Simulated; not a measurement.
The system is ZrB.

```
Zr B
1.0
     0.00000    2.32500    2.32500
     2.32500    0.00000    2.32500
     2.32500    2.32500    0.00000
Zr B
1 1
Direct
  0.00000 0.00000 0.00000
  0.50000 0.50000 0.50000
```

Base run:

- Program: an electronic-structure code
- Functional: PBEsol
- Potentials or basis: built-in PAW
- Cutoff: 420 eV (not typed: the program's choice for these potentials)
- k mesh: 10 × 10 × 10
- Occupations: fermi-dirac, width 0.05 eV
- Spin: no spin polarisation

Its results: band gap on the k mesh none (metal or under the smearing width); pressure 29.2 GPa.

The run is repeated on the same cell with these changes: hubbard terms from none to Zr d U = 8 eV; hubbard projectors from none to ortho-atomic (the default). What comes out?

Band gap on the k mesh none (metal or under the smearing width); pressure 46.4 GPa.

Caveats: the pressure on the cell as given is tens of GPa; the PAW data sets come from PBE, with cores solved anew for the run's functional, which leaves a small shift of forces and pressure; U without spin polarisation on a metal has little footing (some runs); the U is typed as a test and isn't derived for this compound (some runs).

Wall times with 2 atoms in the input: PBEsol band structure, 1.5 s; PBEsol+U band structure, 1.9 s. They ran on 2 threads of AMD EPYC 7R43 (Zen 3). This isn't a like-for-like benchmark. The hosts were shared with other jobs. The program was a development build.
